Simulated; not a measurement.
# Ta: a line through an energy map

How does the energy of Ta (Fm-3m, No. 225; 4 atoms in the cell) vary with slide along a2, at slide along a1 = 0.000?

Program: an electronic-structure code. Level of theory: DFT PBE, scalar-relativistic, plane waves, PAW. These are calculated values, not measurements.

### Step 1. Starting point

Symmetry: Fm-3m, No. 225, cubic system. The conventional cell has a = 4.223 Å, b = 4.223 Å, c = 4.223 Å, α = 90.00°, β = 90.00°, γ = 90.00°. Ta (site symmetry m-3m) is surrounded by 12 Ta at 2.99 Å.

As a file:

```cif
data_structure
_symmetry_space_group_name_H-M 'P 1'
_symmetry_Int_Tables_number 1
_cell_length_a 2.9861
_cell_length_b 2.9861
_cell_length_c 2.9861
_cell_angle_alpha 60.000
_cell_angle_beta 60.000
_cell_angle_gamma 60.000
_cell_volume 18.83
loop_
_atom_site_label
_atom_site_type_symbol
_atom_site_fract_x
_atom_site_fract_y
_atom_site_fract_z
_atom_site_occupancy
Ta1 Ta 0.00000 0.00000 0.00000 1
```

This cell was relaxed beforehand with the same method: volume 18.83 Å³/atom, gap on the mesh none (metal).

### Step 2. Plan of the line

Gamma surface: rigid slide across a plane, one fault a cell; the plane is (0 0 1) of the conventional cell.

First coordinate, slide along a1: 12 values from 0.000 to 0.917, periodic. Second coordinate, slide along a2: 12 values from 0.000 to 0.917, periodic.

Nothing else is relaxed (rigid halves, spacing across the cut fixed). Energies count from the perfect crystal. Points are written as (first, second).

The two vectors of the plane (Å): (-2.112, -2.112, 0.000); (2.112, -2.112, 0.000).

### Step 3. Point (0/12, 1/12) of the map's two axes

File input.yaml:

```yaml
crystal:
  lattice:
    - [-2.1115095939, -2.1115095939, 0.0]
    - [2.1115095939, -2.1115095939, 0.0]
    - [0.1759591328, -0.1759591328, 8.4460383756]
  atoms:
    - { symbol: Ta, position: [0.0, -0.0729166667, 0.875] }
    - { symbol: Ta, position: [0.5, 0.4895833333, 0.125] }
    - { symbol: Ta, position: [0.0, -0.03125, 0.375] }
    - { symbol: Ta, position: [0.5, 0.4479166667, 0.625] }
basis:
  ecutwfc: 420
kpoints:
  mp_grid: { grid: [15, 15, 5] }
hamiltonian:
  xc: pbe
scf:
  occupations: { method: gaussian, width: 0.15 }
output:
  forces: true
  stress: true
  eigenvalues: true
```

Started as:

```console
dft run input.yaml --threads 2 --pin off --max-ram 4096MiB --backend cpu --events-out ev --progress --plain --runs-dir out
```

Further runs follow: the other points of the line.

**Question.** What will these runs give? Wanted: for each run, slide along a2; energy; slope; pressure; largest force on an atom.

The runs gave:

| slide along a2 | step | energy (meV/Å²) | slope (meV/Å² per unit fraction) | pressure (GPa) | largest force on an atom (eV/Å) |
| --- | --- | --- | --- | --- | --- |
| 0.000 | – | 0 | 0 | 0.04 | 0.00 |
| 0.083 | 3 | 6 | 130 | 0.21 | 0.43 |
| 0.167 | 4 | 22 | 267 | 0.82 | 0.92 |
| 0.250 | 5 | 50 | 399 | 1.95 | 1.49 |
| 0.333 | 6 | 85 | 419 | 3.29 | 1.99 |
| 0.417 | – | 115 | 275 | 4.41 | 2.30 |
| 0.500 | 7 | 127 | 0 | 4.93 | 2.43 |
| 0.583 | – | 115 | −275 | 4.41 | 2.30 |
| 0.667 | – | 85 | −419 | 3.29 | 1.99 |
| 0.750 | – | 50 | −399 | 1.95 | 1.49 |
| 0.833 | – | 22 | −267 | 0.82 | 0.92 |
| 0.917 | – | 6 | −130 | 0.21 | 0.43 |

Energies count from the perfect crystal. Rows without a step come from runs not printed here or follow by symmetry. Slopes come from the forces and the stress, not from differences of energies.

**Reading.** Along the line the energy is lowest at 0.000, 0 meV/Å² from the zero. The highest point, at 0.500, lies 127 meV/Å² above the lowest. This is one cut through a surface in two coordinates; it holds the map's lowest point. A rigid map gives upper bounds: relaxing the other coordinates can only lower a point. Spin-orbit coupling is left out, which matters for the bands of Ta.

Cost: 7 timed runs behind this took 5.8 s to 10 min of wall time each (median 14 s), on 2 threads of Arm Neoverse V1. Among them: PBE cell relaxation, 5.8 s; PBE single point (5 runs, 4 atoms), 14 to 15 s each. Each time covers all that its run computed. The hosts were shared, and the program was a development build.
